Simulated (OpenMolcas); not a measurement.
# Tc⁵⁺ among point charges: CASSCF and CASPT2 levels and susceptibility, part 2 of 2

How does a field of 6 point charges split the states of Tc⁵⁺, and what χT follows?

OpenMolcas 26.06; ANO-RCC-VDZP, DKH2, active space 2 electrons in 5 orbitals (4d), orbitals: per spin and parity. Surroundings: 6 point charges of -1.36 e arranged as an octahedron (Oh), 2.25 Å from the ion. Earlier steps stand in the parts before.

## Step 6: CASPT2: IPEA 0.25, imaginary shift 0.1 (closed shells correlated: 4s 4p)

a.inp reads:

```
>>> COPY JOB001 $Project.JobIph
&CASPT2
Multistate=10 1 2 3 4 5 6 7 8 9 10
NoMult
Frozen=8 6
IPEA=0.25
Imaginary=0.1
MaxIter=60
WThr=0.0 0.3 0.05
PrWF=0.5
NoMix
>>> COPY JOB002 $Project.JobIph
&CASPT2
Multistate=15 1 2 3 4 5 6 7 8 9 10 11 12 13 14 15
NoMult
Frozen=8 6
IPEA=0.25
Imaginary=0.1
MaxIter=60
WThr=0.0 0.3 0.05
PrWF=0.5
NoMix
```

Log:

```text
Orbital specifications:
      -----------------------

      Symmetry species                           1   2
                                                ag  au
      Frozen orbitals                            8   6
      Inactive orbitals                          1   3
      Active orbitals                            5   0
      Secondary orbitals                         7  13
      Deleted orbitals                           0   0
      Number of basis functions                 21  22
Type of calculation                        SS-CASPT2
      Fock operator                              state-specific
      IPEA shift                                 0.25
      Real shift                                 0.00
      Imaginary shift                            0.10
      The input orbitals will be transformed to quasi-canonical
Reference energy:       -4286.6829822636
      E2 (Non-variational):      -0.1678929257
      Shift correction:          -0.0000739763
      E2 (Variational):          -0.1679669020
      Total energy:           -4286.8509491657
      Residual norm:              0.0000001188
      Reference weight:           0.96681
      Contributions to the CASPT2 correlation energy
      Active & Virtual Only:         -0.0031191296
      One Inactive Excited:          -0.0625583367
      Two Inactive Excited:          -0.1022154595
Reference energy:       -4286.6829822636
      E2 (Non-variational):      -0.1678929431
      Shift correction:          -0.0000739763
      E2 (Variational):          -0.1679669193
      Total energy:           -4286.8509491830
      Residual norm:              0.0000001188
      Reference weight:           0.96681
      Contributions to the CASPT2 correlation energy
      Active & Virtual Only:         -0.0031191332
      One Inactive Excited:          -0.0625583398
      Two Inactive Excited:          -0.1022154700
::    CASPT2 Root  1     Total energy:  -4286.85094917
::    CASPT2 Root  2     Total energy:  -4286.85094918
::    CASPT2 Root  3     Total energy:  -4286.85199053
::    CASPT2 Root  4     Total energy:  -4286.83894606
::    CASPT2 Root  5     Total energy:  -4286.84002332
::    CASPT2 Root  6     Total energy:  -4286.84007455
::    CASPT2 Root  7     Total energy:  -4286.82467081
::    CASPT2 Root  8     Total energy:  -4286.78804787
::    CASPT2 Root  9     Total energy:  -4286.78813183
::    CASPT2 Root 10     Total energy:  -4286.78813148
Orbital specifications:
      -----------------------

      Symmetry species                           1   2
                                                ag  au
      Frozen orbitals                            8   6
      Inactive orbitals                          1   3
      Active orbitals                            5   0
      Secondary orbitals                         7  13
      Deleted orbitals                           0   0
      Number of basis functions                 21  22
Type of calculation                        SS-CASPT2
      Fock operator                              state-specific
      IPEA shift                                 0.25
      Real shift                                 0.00
      Imaginary shift                            0.10
      The input orbitals will be transformed to quasi-canonical
Reference energy:       -4286.6227785367
      E2 (Non-variational):      -0.1788111283
      Shift correction:          -0.0000987916
      E2 (Variational):          -0.1789099200
      Total energy:           -4286.8016884567
      Residual norm:              0.0000002479
      Reference weight:           0.96268
      Contributions to the CASPT2 correlation energy
      Active & Virtual Only:         -0.0087912800
      One Inactive Excited:          -0.0622565903
      Two Inactive Excited:          -0.1077632581
Reference energy:       -4286.6227785367
      E2 (Non-variational):      -0.1785293166
      Shift correction:          -0.0001003701
      E2 (Variational):          -0.1786296867
      Total energy:           -4286.8014082235
      Residual norm:              0.0000002009
      Reference weight:           0.96274
      Contributions to the CASPT2 correlation energy
      Active & Virtual Only:         -0.0087582758
      One Inactive Excited:          -0.0620716654
      Two Inactive Excited:          -0.1076993754
::    CASPT2 Root  1     Total energy:  -4286.80168846
::    CASPT2 Root  2     Total energy:  -4286.80140822
::    CASPT2 Root  3     Total energy:  -4286.80159580
::    CASPT2 Root  4     Total energy:  -4286.79676712
::    CASPT2 Root  5     Total energy:  -4286.79678544
::    CASPT2 Root  6     Total energy:  -4286.76942546
::    CASPT2 Root  7     Total energy:  -4286.76937153
::    CASPT2 Root  8     Total energy:  -4286.76922306
::    CASPT2 Root  9     Total energy:  -4286.76022322
::    CASPT2 Root 10     Total energy:  -4286.76213577
::    CASPT2 Root 11     Total energy:  -4286.76208959
::    CASPT2 Root 12     Total energy:  -4286.76218521
::    CASPT2 Root 13     Total energy:  -4286.75737417
::    CASPT2 Root 14     Total energy:  -4286.75746760
::    CASPT2 Root 15     Total energy:  -4286.65278468
```

Time for this run: 1.9 s (1 thread, shared host).

SS-CASPT2: lowest energy less the reference's lowest, -0.1683 hartree; reference weights 0.958 to 0.967.

Spin-free states, with their symmetry labels:

| state | degeneracy | E (cm-1) | free-ion L (%) |
| --- | --- | --- | --- |
| 3T1 | 3 | 0 | F (99) |
| 3T2 | 3 | 2549 | F (100) |
| 3A2 | 1 | 5844 | F (100) |
| 1T2 | 3 | 10915 | D (95) |
| 1E | 2 | 11966 | D (84) |
| 3T1 | 3 | 13869 | P (99) |
| 1T2 | 3 | 17987 | G (95) |
| 1A1 | 1 | 19558 | G (99) |
| 1T1 | 3 | 19712 | G (100) |
| 1E | 2 | 20603 | G (84) |
| 1A1 | 1 | 43568 | S (99) |

With spin-orbit coupling:

```tsv
E (cm-1)	Degeneracy	Label	2S+1
0	2	E	3
450	3	T2	3
2220	3	T1	3
3510	1	A1	3
3740	3	T2	3
3850	1	A2	3
5150	3	T1	3
5450	2	E	3
8270	3	T2	3
12470	3	T2	1
13180	2	E	1
14360	1	A1	3
15180	3	T1	3
16910	3	T2	3
17100	2	E	3
20020	3	T2	1
21520	1	A1	1
21670	3	T1	1
22650	2	E	1
45700	1	A1	1
```

Powder χT (cm³ K/mol): 0.00 at 2 K, 0.00 at 5 K, 0.00 at 10 K, 0.01 at 20 K, 0.02 at 50 K, 0.05 at 100 K, 0.07 at 150 K, 0.10 at 200 K, 0.13 at 250 K, 0.16 at 300 K.

A ligand-field fit to the states below 45000 cm-1 gives 10Dq = 3546 cm-1, B = 811 cm-1 and C = 3377 cm-1 (C/B = 4.16), with a deviation of 352 cm-1.

## Step 7: The methods side by side

A. CASSCF
B. SS-CASPT2, IPEA 0.25, imaginary shift 0.1 (closed shells correlated: 4s 4p)

| method | ground state | first state of that spin (cm-1) | first gap with spin-orbit (cm-1) | χT at 300 K |
| --- | --- | --- | --- | --- |
| A | 3T1 | 3T2 2528 | 446.9 | 0.16 |
| B | 3T1 | 3T2 2549 | 446.1 | 0.16 |

## Step 8: What came out

This closing draws on all 2 parts.

| quantity | value |
| --- | --- |
| method | SS-CASPT2, IPEA 0.25, imaginary shift 0.1 (closed shells correlated: 4s 4p) |
| spin-free ground state | 3T1, 3-fold in its orbital part |
| first state of the same spin within the active space | 3T2 at 2550 cm⁻¹ |
| lowest level | 2-fold E, g = 0.00, 0.00, 0.00 |
| next level | 446.1 cm⁻¹ |
| χT at 300 K | 0.16 cm³ K/mol |
| effective moment at 300 K | 1.14 μB |

Cost by method:

| method | time of its own steps | time with the reference |
| --- | --- | --- |
| A. CASSCF | 5.2 s | 5.2 s |
| B. SS-CASPT2, IPEA 0.25, imaginary shift 0.1, +4s 4p | 1.9 s | 7.1 s |

Times are of one thread on a shared host.

What this shows: The spin-free ground state (3T1) comes to 99 % from free-ion F terms and keeps the highest spin of the shell. χT at 300 K is 0.16, against 1.00 cm³ K/mol for the spin alone, so spin-orbit coupling lowers it. A ligand-field fit to the states below 45000 cm-1 gives 10Dq = 3546 cm-1, B = 811 cm-1 and C = 3377 cm-1 (C/B = 4.16), with a deviation of 352 cm-1. CASPT2 does not keep the components of a term degenerate, and the means are used. The field of point charges can differ much from that of real complexes. This is an electrostatic model: the charges have no orbitals.

Of two timed runs behind this, the shorter took 1.9 s of wall time and the longer 5.2 s, on one thread (processor not recorded). Launch command: `OMP_NUM_THREADS=1 MOLCAS_MEM=1689 MOLCAS_PROJECT=a pymolcas a.inp > a.log`.
